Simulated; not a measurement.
# ScPd: structure and electronic properties

This session takes ScPd and sets out to relax cell and atoms, compute bands, density of states and charges and measure the bulk modulus from energies at several volumes.

Method: DFT r2SCAN, scalar-relativistic, plane waves, PAW.

## Step 1: The structure to begin with

Symmetry: Pm-3m, No. 221, cubic system. The conventional cell has a = 3.283 Å, b = 3.283 Å, c = 3.283 Å, α = 90.00°, β = 90.00°, γ = 90.00°. Sc (site symmetry m-3m) has 8 Pd at 2.84 Å as nearest neighbours. Around Pd (site symmetry m-3m) lie 8 Sc at 2.84 Å.

Structure file:

```
Sc Pd
1.0
     3.28300    0.00000    0.00000
     0.00000    3.28300    0.00000
     0.00000    0.00000    3.28300
Sc Pd
1 1
Direct
  0.50000 0.50000 0.50000
  0.00000 0.00000 0.00000
```

The structure comes from the Crystallography Open Database.

## Step 2: A first look at the start

File input.yaml:

```yaml
crystal:
  lattice:
    - [3.283, 0.0, 0.0]
    - [0.0, 3.283, 0.0]
    - [0.0, 0.0, 3.283]
  atoms:
    - { symbol: Sc, position: [0.5, 0.5, 0.5] }
    - { symbol: Pd, position: [0.0, 0.0, 0.0] }
basis:
  ecutwfc: 500
kpoints:
  mp_grid: { grid: [6, 6, 6] }
hamiltonian:
  xc: r2scan
scf:
  occupations: { method: gaussian, width: 0.1 }
output:
  forces: true
  stress: true
  eigenvalues: true
```

Command:

```
$ dft run input.yaml --threads 1 --pin off --max-ram 2560MiB --backend cpu --events-out ev --progress --plain --runs-dir out
```

What it wrote (excerpt; [...] marks lines left out):

```text
[...]
SCF converged after 8 iterations
Free energy (F): -9128.248084 eV
[...]
E sigma→0 (E₀):  -9128.246140 eV
Entropy (-TS):   -0.003888 eV (-1.944 meV/atom)
Fermi energy:    15.633254 eV
[...]
--- Forces (eV/Å), atoms counted from 1 ---
  atom   1  Sc     0.00000000    -0.00000000    -0.00000000
  atom   2  Pd    -0.00000000     0.00000000     0.00000000
[...]
--- Stress (GPa, compression-positive) ---
        0.806570      -0.000000       0.000000
        0.000000       0.806570       0.000000
        0.000000       0.000000       0.806570
  P = ⅓ Tr σ = 0.8066 GPa (8.066 kbar)
--- Band table (eV; the first three rows and the last of 20) ---
  k-point 0: bands = ["-71.9398", "-36.8053", "-36.8053", "-36.8053", "-36.6180", "-14.1457", "-14.1457", "-14.1457", "8.3641", "10.5227", "10.5227", "12.4262", "12.4262", "12.4262", "16.8185", "16.8185", "18.8996", "18.8996", "18.8996"]
[...]
```

Run time: 2.9 s. Hardware: 1 thread of Arm Neoverse V1, shared host; peak memory 0.35 GiB.

The probe gives pressure 0.8 GPa, largest force 0.00 eV/Å, gap on this mesh none (metal). The gap decides the next run's mesh: 12×12×12 points.

## Step 3: Full relaxation

Changes to input.yaml since step 2:

```diff
@@ -11,3 +11,3 @@
 kpoints:
-  mp_grid: { grid: [6, 6, 6] }
+  mp_grid: { grid: [12, 12, 12] }
 hamiltonian:
@@ -20 +20,10 @@
   eigenvalues: true
+  write_density: true
+  write_potential: true
+  elf: true
+  volumetric_format: npy
+relax:
+  adjacent_minimum: "off"
+  f_tol: 0.005
+  max_steps: 80
+  cell: { stress_tol: 0.05 }
```

Command:

```
$ dft run input.yaml --threads 1 --pin off --max-ram 2560MiB --backend cpu --events-out ev --progress --plain --runs-dir out
```

What it wrote:

```text
Warning: RAYON_NUM_THREADS=1 ignored (pool sized by the plan → 1); use --threads N
Engine: dft, aarch64-unknown-linux-gnu
Pseudopotentials: kind: paw
Pseudopotential: Sc, paw, valence charge 11, recommended cutoff 500 eV (meta_gga), Sc.paw
Pseudopotential: Pd, paw, valence charge 18, recommended cutoff 500 eV (meta_gga), Pd.paw
Functional definition: r2SCAN
  parameter k0 = 0.174
  parameter k1 = 0.065
  parameter a1 = 4.9479
  exchange = r2scan_x(k0 = k0, k1 = k1, a1 = a1)
  correlation = r2scan_c
Crystal: 2 atoms, lattice volume = 35.384 Å³
Basis set: ecut = 500 eV, 895 PW (Γ), exchange–correlation on 96×96×96 points (64 copies of the dense FFT grid, shifted against one another)
Bands: 19, of which v1, the nominal top of the filled ones, is band 15 counted from 1 (14 counted from 0)
Symmetry: 48 space group operations
Space group: Pm-3m (ITA 221), of the structure as read, at distance tolerance 3.3e-5 Å
k-points: 84 of 1728
Non-local potential: Sc, projectors of the file, l = 0: 3, l = 1: 2, l = 2: 3, l = 3: 1
Non-local potential: Pd, projectors of the file, l = 0: 2, l = 1: 2, l = 2: 2, l = 3: 1
PAW form: soft (Blöchl's): semilocal exchange-correlation on the pseudo side does not see the compensation charge
PAW frozen core: Sc, regenerated for the run's functional (the file was generated under x = pbe(κ = 0.804, μ = 0.2195149727645171), c = pbe(β = 0.06672455060314922))
PAW frozen core: Pd, regenerated for the run's functional (the file was generated under x = pbe(κ = 0.804, μ = 0.2195149727645171), c = pbe(β = 0.06672455060314922))
PAW one-centre angular grid: Sc, 590 points (default); XC on 160 Gauss nodes
PAW one-centre angular grid: Pd, 590 points (default); XC on 160 Gauss nodes
Initial density: superposition of atomic densities (neutral atoms: chi_scale 0, normalization atom), corrected by the library's trained network
Initial wavefunctions: pseudopotential atomic-orbital guess
Functional: x = r2scan, c = r2scan; τ floored in thin density (d = 2e-4 eV/Å³)
SCF iter   1: F=—  HF=-9128.159033 eV  |F-HF|=—  |Δ(HF+E_count)|=         —  Δρ=1.82e-2  dr2=1.88e-1  dr2_τ=2.30e-2  ethr=1.77e-3  ⟨swp⟩=4.9  Hψ=6500  notcnv=0
preconditioner: auto → none  [metal: Δε(μ)=0.070 eV  Ē_g=5.789 eV  σ=0.100 eV  W_gap=0.38  n_scr=6 (ndim 8)  ℏωp=22.5 eV  f_vac=0.000  D(μ)=1.24/eV (n_scr^D=6)  sad-step TF]
SCF iter   2: F=—  HF=-9128.177261 eV  |F-HF|=—  |Δ(HF+E_count)|=   1.82e-2  Δρ=7.79e-3  dr2=1.78e-2  dr2_τ=3.32e-3  ethr=6.48e-4  ⟨swp⟩=2.0  Hψ=2596  notcnv=0  defer=35
SCF iter   3: F=—  HF=-9128.174729 eV  |F-HF|=—  |Δ(HF+E_count)|=   2.53e-3  Δρ=2.45e-3  dr2=2.00e-3  dr2_τ=3.66e-4  ethr=6.13e-5  ⟨swp⟩=2.0  Hψ=2928  notcnv=0  defer=35
SCF iter   4: F=—  HF=-9128.174978 eV  |F-HF|=—  |Δ(HF+E_count)|=   2.49e-4  Δρ=1.70e-3  dr2=9.25e-4  dr2_τ=8.63e-5  ethr=6.90e-6  ⟨swp⟩=2.0  Hψ=2117  notcnv=0  defer=35
SCF iter   5: F=—  HF=-9128.175005 eV  |F-HF|=—  |Δ(HF+E_count)|=   2.62e-5  Δρ=4.20e-4  dr2=3.45e-5  dr2_τ=1.80e-6  ethr=3.19e-6  ⟨swp⟩=2.6  Hψ=2423  notcnv=0  defer=35
SCF iter   6: F=—  HF=-9128.175027 eV  |F-HF|=—  |Δ(HF+E_count)|=   2.21e-5  Δρ=6.98e-5  dr2=1.70e-6  dr2_τ=9.59e-8  ethr=1.19e-7  ⟨swp⟩=2.3  Hψ=2727  notcnv=0  defer=35
SCF iter   7: F=-9128.175027 eV  HF=-9128.175027 eV  |F-HF|=7.18e-9  |Δ(HF+E_count)|=   5.16e-7  Δρ=5.24e-6  dr2=1.03e-8  dr2_τ=1.27e-9  ethr=3.45e-10  ⟨swp⟩=7.6  Hψ=9679  notcnv=0
SCF 1 converged in 7 iterations: F = -9128.175027 eV  dr2 = 1.03e-8
relax step   1: F+E_penalty+E_count = -9128.17502717 eV  Δ(F+E_penalty+E_count) = +0.000e0 eV  max|allowed force component| = 1.558e-29 eV/Å  Δτ_max = 0.0000 Å  P = +1.384 GPa  Ω = 35.384 Å³  (7 SCF iters, dr2 threshold 1.00e-7 eV, accepted)
Crystal: 2 atoms, lattice volume = 36.374 Å³
Basis set: ecut = 500 eV, 925 PW (Γ), exchange–correlation on 96×96×96 points (64 copies of the dense FFT grid, shifted against one another)
Initial density: handed on by an earlier stage of this run
Initial wavefunctions: those handed on with the density
iter 1 solved again at ethr=1.50e-4 eV; its pass at ethr=3.10e-3 eV (dr2=4.36e-2 eV) is discarded
SCF iter   1: F=—  HF=-9128.144028 eV  |F-HF|=—  |Δ(HF+E_count)|=         —  Δρ=8.71e-3  dr2=4.61e-2  dr2_τ=1.90e-2  ethr=1.50e-4  ⟨swp⟩=1.0  Hψ=8130  notcnv=0
preconditioner: auto → none  [metal: Δε(μ)=0.061 eV  Ē_g=5.422 eV  σ=0.100 eV  W_gap=0.34  n_scr=6 (ndim 8)  ℏωp=22.2 eV  f_vac=0.000  D(μ)=1.27/eV (n_scr^D=6)]
SCF iter   2: F=—  HF=-9128.199074 eV  |F-HF|=—  |Δ(HF+E_count)|=   5.50e-2  Δρ=1.85e-2  dr2=1.77e-1  dr2_τ=1.20e-2  ethr=1.50e-4  ⟨swp⟩=2.0  Hψ=3026  notcnv=0  recentre
SCF iter   3: F=—  HF=-9128.171982 eV  |F-HF|=—  |Δ(HF+E_count)|=   2.71e-2  Δρ=1.33e-3  dr2=3.55e-4  dr2_τ=2.53e-5  ethr=1.50e-4  ⟨swp⟩=2.0  Hψ=2942  notcnv=0  defer=29
SCF iter   4: F=—  HF=-9128.171955 eV  |F-HF|=—  |Δ(HF+E_count)|=   2.70e-5  Δρ=3.95e-4  dr2=3.96e-5  dr2_τ=7.76e-6  ethr=1.22e-6  ⟨swp⟩=2.0  Hψ=2787  notcnv=0  defer=29
SCF iter   5: F=—  HF=-9128.171970 eV  |F-HF|=—  |Δ(HF+E_count)|=   1.43e-5  Δρ=2.95e-4  dr2=3.15e-5  dr2_τ=8.54e-7  ethr=1.37e-7  ⟨swp⟩=2.6  Hψ=2655  notcnv=0  defer=29
SCF iter   6: F=—  HF=-9128.171961 eV  |F-HF|=—  |Δ(HF+E_count)|=   8.91e-6  Δρ=1.09e-4  dr2=3.78e-6  dr2_τ=1.85e-7  ethr=1.09e-7  ⟨swp⟩=2.5  Hψ=2345  notcnv=0  defer=29
SCF iter   7: F=—  HF=-9128.171960 eV  |F-HF|=—  |Δ(HF+E_count)|=   7.38e-7  Δρ=4.52e-5  dr2=6.49e-7  dr2_τ=2.53e-8  ethr=1.30e-8  ⟨swp⟩=2.5  Hψ=2207  notcnv=0  defer=29
SCF iter   8: F=-9128.171960 eV  HF=-9128.171960 eV  |F-HF|=5.24e-10  |Δ(HF+E_count)|=   1.51e-7  Δρ=1.25e-6  dr2=7.03e-10  dr2_τ=1.03e-10  ethr=6.90e-10  ⟨swp⟩=9.3  Hψ=10112  notcnv=0
SCF 2 converged in 8 iterations: F = -9128.171960 eV  dr2 = 7.03e-10
relax step   2: F+E_penalty+E_count = -9128.17195986 eV  Δ(F+E_penalty+E_count) = +3.067e-3 eV  max|allowed force component| = 4.815e-30 eV/Å  Δτ_max = 0.0000 Å  P = -1.935 GPa  Ω = 36.374 Å³  energy of the carried Pulay correction = -1.110e-3 eV  (8 SCF iters, dr2 threshold 2.00e-7 eV, rejected (line search))
Crystal: 2 atoms, lattice volume = 35.790 Å³
iter 1 solved again at ethr=5.52e-5 eV; its pass at ethr=3.10e-3 eV (dr2=1.60e-2 eV) is discarded
SCF iter   1: F=—  HF=-9128.166757 eV  |F-HF|=—  |Δ(HF+E_count)|=         —  Δρ=5.06e-3  dr2=1.55e-2  dr2_τ=6.42e-3  ethr=5.52e-5  ⟨swp⟩=1.0  Hψ=8113  notcnv=0
preconditioner: auto → none  [metal: Δε(μ)=0.052 eV  Ē_g=5.374 eV  σ=0.100 eV  W_gap=0.28  n_scr=6 (ndim 8)  ℏωp=22.4 eV  f_vac=0.000  D(μ)=1.32/eV (n_scr^D=6)]
SCF iter   2: F=—  HF=-9128.185004 eV  |F-HF|=—  |Δ(HF+E_count)|=   1.82e-2  Δρ=1.02e-2  dr2=5.21e-2  dr2_τ=3.63e-3  ethr=5.36e-5  ⟨swp⟩=2.0  Hψ=3098  notcnv=0  recentre
SCF iter   3: F=—  HF=-9128.176237 eV  |F-HF|=—  |Δ(HF+E_count)|=   8.77e-3  Δρ=7.97e-4  dr2=1.00e-4  dr2_τ=1.12e-5  ethr=5.36e-5  ⟨swp⟩=2.0  Hψ=2569  notcnv=0
SCF iter   4: F=—  HF=-9128.176308 eV  |F-HF|=—  |Δ(HF+E_count)|=   7.08e-5  Δρ=7.83e-4  dr2=2.22e-4  dr2_τ=1.08e-5  ethr=3.45e-7  ⟨swp⟩=2.0  Hψ=2968  notcnv=0  defer=1
SCF iter   5: F=—  HF=-9128.176259 eV  |F-HF|=—  |Δ(HF+E_count)|=   4.85e-5  Δρ=3.63e-4  dr2=5.36e-5  dr2_τ=2.13e-6  ethr=3.45e-7  ⟨swp⟩=2.5  Hψ=2422  notcnv=0
SCF iter   6: F=—  HF=-9128.176249 eV  |F-HF|=—  |Δ(HF+E_count)|=   1.02e-5  Δρ=4.90e-5  dr2=7.90e-7  dr2_τ=3.76e-8  ethr=1.85e-7  ⟨swp⟩=2.1  Hψ=2000  notcnv=0
SCF iter   7: F=—  HF=-9128.176254 eV  |F-HF|=—  |Δ(HF+E_count)|=   5.04e-6  Δρ=3.60e-6  dr2=6.33e-9  dr2_τ=3.58e-10  ethr=2.72e-9  ⟨swp⟩=2.4  Hψ=2580  notcnv=0
SCF iter   8: F=—  HF=-9128.176254 eV  |F-HF|=—  |Δ(HF+E_count)|=  7.04e-10  Δρ=5.59e-7  dr2=1.10e-10  dr2_τ=4.55e-12  ethr=2.18e-11  ⟨swp⟩=2.1  Hψ=2435  notcnv=0
SCF iter   9: F=-9128.176254 eV  HF=-9128.176254 eV  |F-HF|=5.46e-12  |Δ(HF+E_count)|=  5.46e-12  Δρ=1.67e-8  dr2=3.49e-14  dr2_τ=6.58e-14  ethr=1.00e-12  ⟨swp⟩=6.4  Hψ=6516  notcnv=0
SCF 3 converged in 9 iterations: F = -9128.176254 eV  dr2 = 3.49e-14
relax step   3: F+E_penalty+E_count = -9128.17625411 eV  Δ(F+E_penalty+E_count) = -1.227e-3 eV  max|allowed force component| = 6.311e-30 eV/Å  Δτ_max = 0.0000 Å  P = -0.038 GPa  Ω = 35.790 Å³  energy of the carried Pulay correction = -4.592e-4 eV  (9 SCF iters, accepted)
Basis set: ecut = 500 eV, 925 PW (Γ), exchange–correlation on 100×100×100 points (64 copies of the dense FFT grid, shifted against one another)
Initial wavefunctions: pseudopotential atomic-orbital guess (no wavefunctions were taken with the density)
iter 1 solved again at ethr=4.64e-8 eV; its pass at ethr=3.10e-3 eV (dr2=1.35e-5 eV) is discarded
SCF iter   1: F=—  HF=-9128.176716 eV  |F-HF|=—  |Δ(HF+E_count)|=         —  Δρ=5.06e-5  dr2=1.11e-7  dr2_τ=8.36e-7  ethr=4.64e-8  ⟨swp⟩=3.0  Hψ=10591  notcnv=0
preconditioner: auto → none  [metal: Δε(μ)=0.054 eV  Ē_g=5.424 eV  σ=0.100 eV  W_gap=0.30  n_scr=6 (ndim 8)  ℏωp=22.4 eV  f_vac=0.000  D(μ)=1.28/eV (n_scr^D=6)]
SCF iter   2: F=—  HF=-9128.176718 eV  |F-HF|=—  |Δ(HF+E_count)|=   1.70e-6  Δρ=2.49e-5  dr2=3.46e-8  dr2_τ=3.70e-8  ethr=3.83e-10  ⟨swp⟩=2.2  Hψ=2705  notcnv=0
SCF iter   3: F=—  HF=-9128.176718 eV  |F-HF|=—  |Δ(HF+E_count)|=   2.47e-7  Δρ=2.06e-5  dr2=2.20e-7  dr2_τ=1.27e-8  ethr=1.19e-10  ⟨swp⟩=2.2  Hψ=2323  notcnv=0  recentre
SCF iter   4: F=—  HF=-9128.176718 eV  |F-HF|=—  |Δ(HF+E_count)|=   3.41e-8  Δρ=3.08e-6  dr2=8.14e-10  dr2_τ=7.43e-10  ethr=1.19e-10  ⟨swp⟩=2.0  Hψ=2726  notcnv=0
SCF iter   5: F=—  HF=-9128.176718 eV  |F-HF|=—  |Δ(HF+E_count)|=   2.59e-9  Δρ=1.06e-6  dr2=1.26e-10  dr2_τ=8.45e-11  ethr=2.81e-12  ⟨swp⟩=2.2  Hψ=2268  notcnv=0
SCF iter   6: F=-9128.176718 eV  HF=-9128.176718 eV  |F-HF|=1.82e-12  |Δ(HF+E_count)|=  3.09e-10  Δρ=1.07e-7  dr2=1.95e-12  dr2_τ=4.93e-13  ethr=1.00e-12  ⟨swp⟩=3.8  Hψ=6546  notcnv=0
SCF 4 converged in 6 iterations: F = -9128.176718 eV  dr2 = 1.95e-12
relax step   4: F+E_penalty+E_count = -9128.17671813 eV  Δ(F+E_penalty+E_count) = -4.640e-4 eV  max|allowed force component| = 2.925e-30 eV/Å  Δτ_max = 0.0000 Å  P = -0.032 GPa  Ω = 35.790 Å³  stress off target by 3.16e-2 GPa  SCF on the basis re-selected at this cell (its energy is not comparable with the rows above)  (6 SCF iters)
basis re-selected at this cell: Δ(F+E_penalty+E_count) = -4.640e-4 eV, ΔP = +0.007 GPa vs the last step (what re-selecting the basis moved, of the pressure what is left beyond the Pulay correction that the steps carried, after the strain that the cell walked since its last selection, with what the two solves' SCF thresholds leave and, on support functions, any second-order correction that the steps lacked; it is no measure of the basis error at this ecutwfc). The dense FFT grid was sized anew with the basis: this SCF ran on 25×25×25 points, the steps before it on 24×24×24, so part of this shift can come from that change (see relax.cell in the input reference). This SCF's stress stands 3.16e-2 GPa from its target on what of the cell is left free (relax.cell.stress_tol is 5.00e-2 GPa) and its largest allowed force component is 2.93e-30 eV/Å (relax.f_tol is 5.00e-3 eV/Å): within both
SCF converged after 6 iterations
Free energy (F): -9128.176718 eV
Harris-Foulkes:  -9128.176718 eV  (|F-HF|=1.82e-12)
Internal energy: -9128.170302 eV  (E = F + TS)
E sigma→0 (E₀):  -9128.173510 eV
Entropy (-TS):   -0.006416 eV (-3.208 meV/atom)
Fermi energy:    15.286447 eV
--- Per-component energies (eV) ---
  E_band       = -371.473359
  E_kinetic    = 777.643595
  E_local      = -2876.269225  (includes V_loc(G=0)·N_el)
  E_nonlocal   = 295.673829
  E_hartree    = 1124.987500
  E_xc         = -262.220811
  E_vxc        = -377.753270  (∫ρ·V_xc dr)
  E_paw        = -4735.049291  (= ΣΔE_a)
  E_vpaw       = -468.063865  (= ΣTr[D̂ρ^β])
  E_aug_tail   = 0.000120  (compensation charges beyond the density's cutoff)
  E_vtau       = 27.320408  (kinetic-family band-sum trace: ∫τ·v_τ [+ j·A + Jᵃ·Aᵃ] dr)
  E_ewald      = -3452.245440
  E_core_change = -0.690578  (= ΣΔE_core)
  E_smearing   = -0.006416  (= −TS)
  E_closure    = -0.000000  (closes the sum)
  Σ components = -9128.176718   (vs F -9128.176718, Δ=0.00e0)
--- Forces (eV/Å), atoms counted from 1 ---
  atom   1  Sc     0.00000000    -0.00000000    -0.00000000
  atom   2  Pd     0.00000000     0.00000000    -0.00000000
  max |Σ_I F_I| component: 4.67e-30 eV/Å
--- Stress (GPa, compression-positive) ---
       -0.031578       0.000000      -0.000000
        0.000000      -0.031578      -0.000000
       -0.000000      -0.000000      -0.031578
  P = ⅓ Tr σ = -0.0316 GPa (-0.316 kbar)
--- Band table (eV; the first three rows and the last of 84) ---
  k-point 0: bands = ["-72.0640", "-36.9337", "-36.9337", "-36.9337", "-36.8331", "-14.3640", "-14.3640", "-14.3640", "8.2058", "10.4041", "10.4041", "12.2804", "12.2804", "12.2804", "16.6097", "16.6097", "18.6632", "18.6632", "18.6632"]
  k-point 1: bands = ["-72.0639", "-36.9469", "-36.9335", "-36.9335", "-36.8207", "-14.3784", "-14.3632", "-14.3632", "8.3295", "10.4440", "10.4708", "12.2576", "12.2576", "12.2973", "16.5420", "16.6237", "18.4576", "18.4576", "18.6319"]
  k-point 2: bands = ["-72.0636", "-36.9741", "-36.9330", "-36.9330", "-36.7956", "-14.4173", "-14.3609", "-14.3609", "8.6882", "10.5577", "10.6613", "12.1961", "12.1961", "12.3441", "16.3525", "16.6202", "17.9932", "17.9932", "18.5457"]
  k-point 83: bands = ["-72.0594", "-36.9594", "-36.9594", "-36.9594", "-36.7800", "-14.5238", "-14.5238", "-14.5238", "11.0823", "11.0823", "11.0823", "13.2393", "13.2393", "14.1285", "14.1285", "14.1285", "19.1148", "19.1148", "21.2048"]
--- Relaxed structure (3 steps of the walk, 2 accepted, 1 SCFs on fresh bases) ---
  F+E_penalty+E_count = -9128.17671813 eV   max|allowed force component| = 2.925e-30 eV/Å   (the final SCF, on the basis selected at the relaxed cell)
  cell:  # Å, volume = 35.7904 Å³
    - [3.295507535298184, 8.024708101613482e-35, -1.6049416203226965e-35]
    - [8.024708101613482e-35, 3.295507535298184, -3.209883240645393e-35]
    - [-1.1234591342258874e-34, -3.209883240645393e-35, 3.295507535298184]
  atoms:
    - { symbol: Sc, position: [0.5, 0.5, 0.5] }
    - { symbol: Pd, position: [-1.463023860841312e-98, -1.1115488123197922e-48, -1.1115488123197922e-48] }
```

Wall time 37 s (1 thread of Arm Neoverse V1, shared host); peak memory 0.43 GiB.

The steps of the relaxation:

```csv
step,E - E(step 1) (eV/cell),largest force component (eV/Å),pressure (GPa),volume (Å³)
1,0.0000,0.0000,1.38,35.38
2,0.0031,0.0000,-1.93,36.37
3,-0.0012,0.0000,-0.04,35.79
4,-0.0017,0.0000,-0.03,35.79
```

Step 1 is the start. Step 4 repeats the geometry before it on a plane-wave basis chosen anew for that cell, so its energy need not be comparable with the rows above. Step 2 was tried and not accepted.

|  | before | after | change |
| --- | --- | --- | --- |
| a (Å) | 3.283 | 3.296 | +0.4 % |
| b (Å) | 3.283 | 3.296 | +0.4 % |
| c (Å) | 3.283 | 3.296 | +0.4 % |
| volume (Å³/atom) | 17.69 | 17.90 | +1.1 % |
| shortest distance (Å) | 2.843 | 2.854 | +0.4 % |
| space group (0.01 Å) | Pm-3m | Pm-3m | same |

The run keeps the 48 symmetry operations of the start, so it could not have lowered the symmetry.

Density in a lattice plane of the grid's cell (edges 3.30 and 3.30 Å, at 0.500 of the third edge), which holds Sc.

Values in e/Å³, 12 rows by 12 columns:
```
0.18 0.18 0.17 0.15 0.13 0.12 0.11 0.12 0.13 0.15 0.17 0.18
0.17 0.17 0.16 0.15 0.16 0.18 0.19 0.18 0.16 0.15 0.16 0.17
0.15 0.15 0.15 0.20 0.40 0.76 0.96 0.76 0.40 0.20 0.15 0.15
0.13 0.13 0.16 0.40 1.35 2.92 3.65 2.92 1.35 0.40 0.16 0.13
0.11 0.12 0.18 0.76 2.92 5.77 6.66 5.77 2.92 0.76 0.18 0.12
0.10 0.11 0.19 0.96 3.65 6.66 7.25 6.66 3.65 0.96 0.19 0.11
0.11 0.12 0.18 0.76 2.92 5.77 6.66 5.77 2.92 0.76 0.18 0.12
0.13 0.13 0.16 0.40 1.35 2.92 3.65 2.92 1.35 0.40 0.16 0.13
0.15 0.15 0.15 0.20 0.40 0.76 0.96 0.76 0.40 0.20 0.15 0.15
0.17 0.17 0.16 0.15 0.16 0.18 0.19 0.18 0.16 0.15 0.16 0.17
0.18 0.18 0.17 0.15 0.13 0.12 0.11 0.12 0.13 0.15 0.17 0.18
0.19 0.18 0.17 0.15 0.13 0.11 0.10 0.11 0.13 0.15 0.17 0.18
```
Columns run along the first of these edges and rows up along the second, over one cell in 12 and 12 even steps from the bottom left corner. Atoms in the plane (fractional): Sc at (0.50, 0.50).

ELF in the same plane.

Values, 12 rows by 12 columns:
```
0.33 0.35 0.36 0.32 0.20 0.10 0.08 0.10 0.20 0.32 0.36 0.35
0.37 0.36 0.31 0.18 0.09 0.05 0.05 0.05 0.09 0.18 0.31 0.36
0.37 0.32 0.18 0.10 0.20 0.38 0.44 0.38 0.20 0.10 0.18 0.32
0.30 0.20 0.09 0.20 0.57 0.72 0.72 0.72 0.57 0.20 0.09 0.20
0.19 0.10 0.05 0.38 0.72 0.61 0.41 0.61 0.72 0.38 0.05 0.10
0.15 0.08 0.05 0.44 0.72 0.41 0.12 0.41 0.72 0.44 0.05 0.08
0.19 0.10 0.05 0.38 0.72 0.61 0.41 0.61 0.72 0.38 0.05 0.10
0.30 0.20 0.09 0.20 0.57 0.72 0.72 0.72 0.57 0.20 0.09 0.20
0.37 0.32 0.18 0.10 0.20 0.38 0.44 0.38 0.20 0.10 0.18 0.32
0.37 0.36 0.31 0.18 0.09 0.05 0.05 0.05 0.09 0.18 0.31 0.36
0.33 0.35 0.36 0.32 0.20 0.10 0.08 0.10 0.20 0.32 0.36 0.35
0.32 0.33 0.37 0.37 0.30 0.19 0.15 0.19 0.30 0.37 0.37 0.33
```
Columns run along the first of these edges and rows up along the second, over one cell in 12 and 12 even steps from the bottom left corner. Atoms in the plane (fractional): Sc at (0.50, 0.50).

Both are smooth fields of the valence electrons: close to the nuclei they are not physical.

(Part 1 of 2 ends here.)
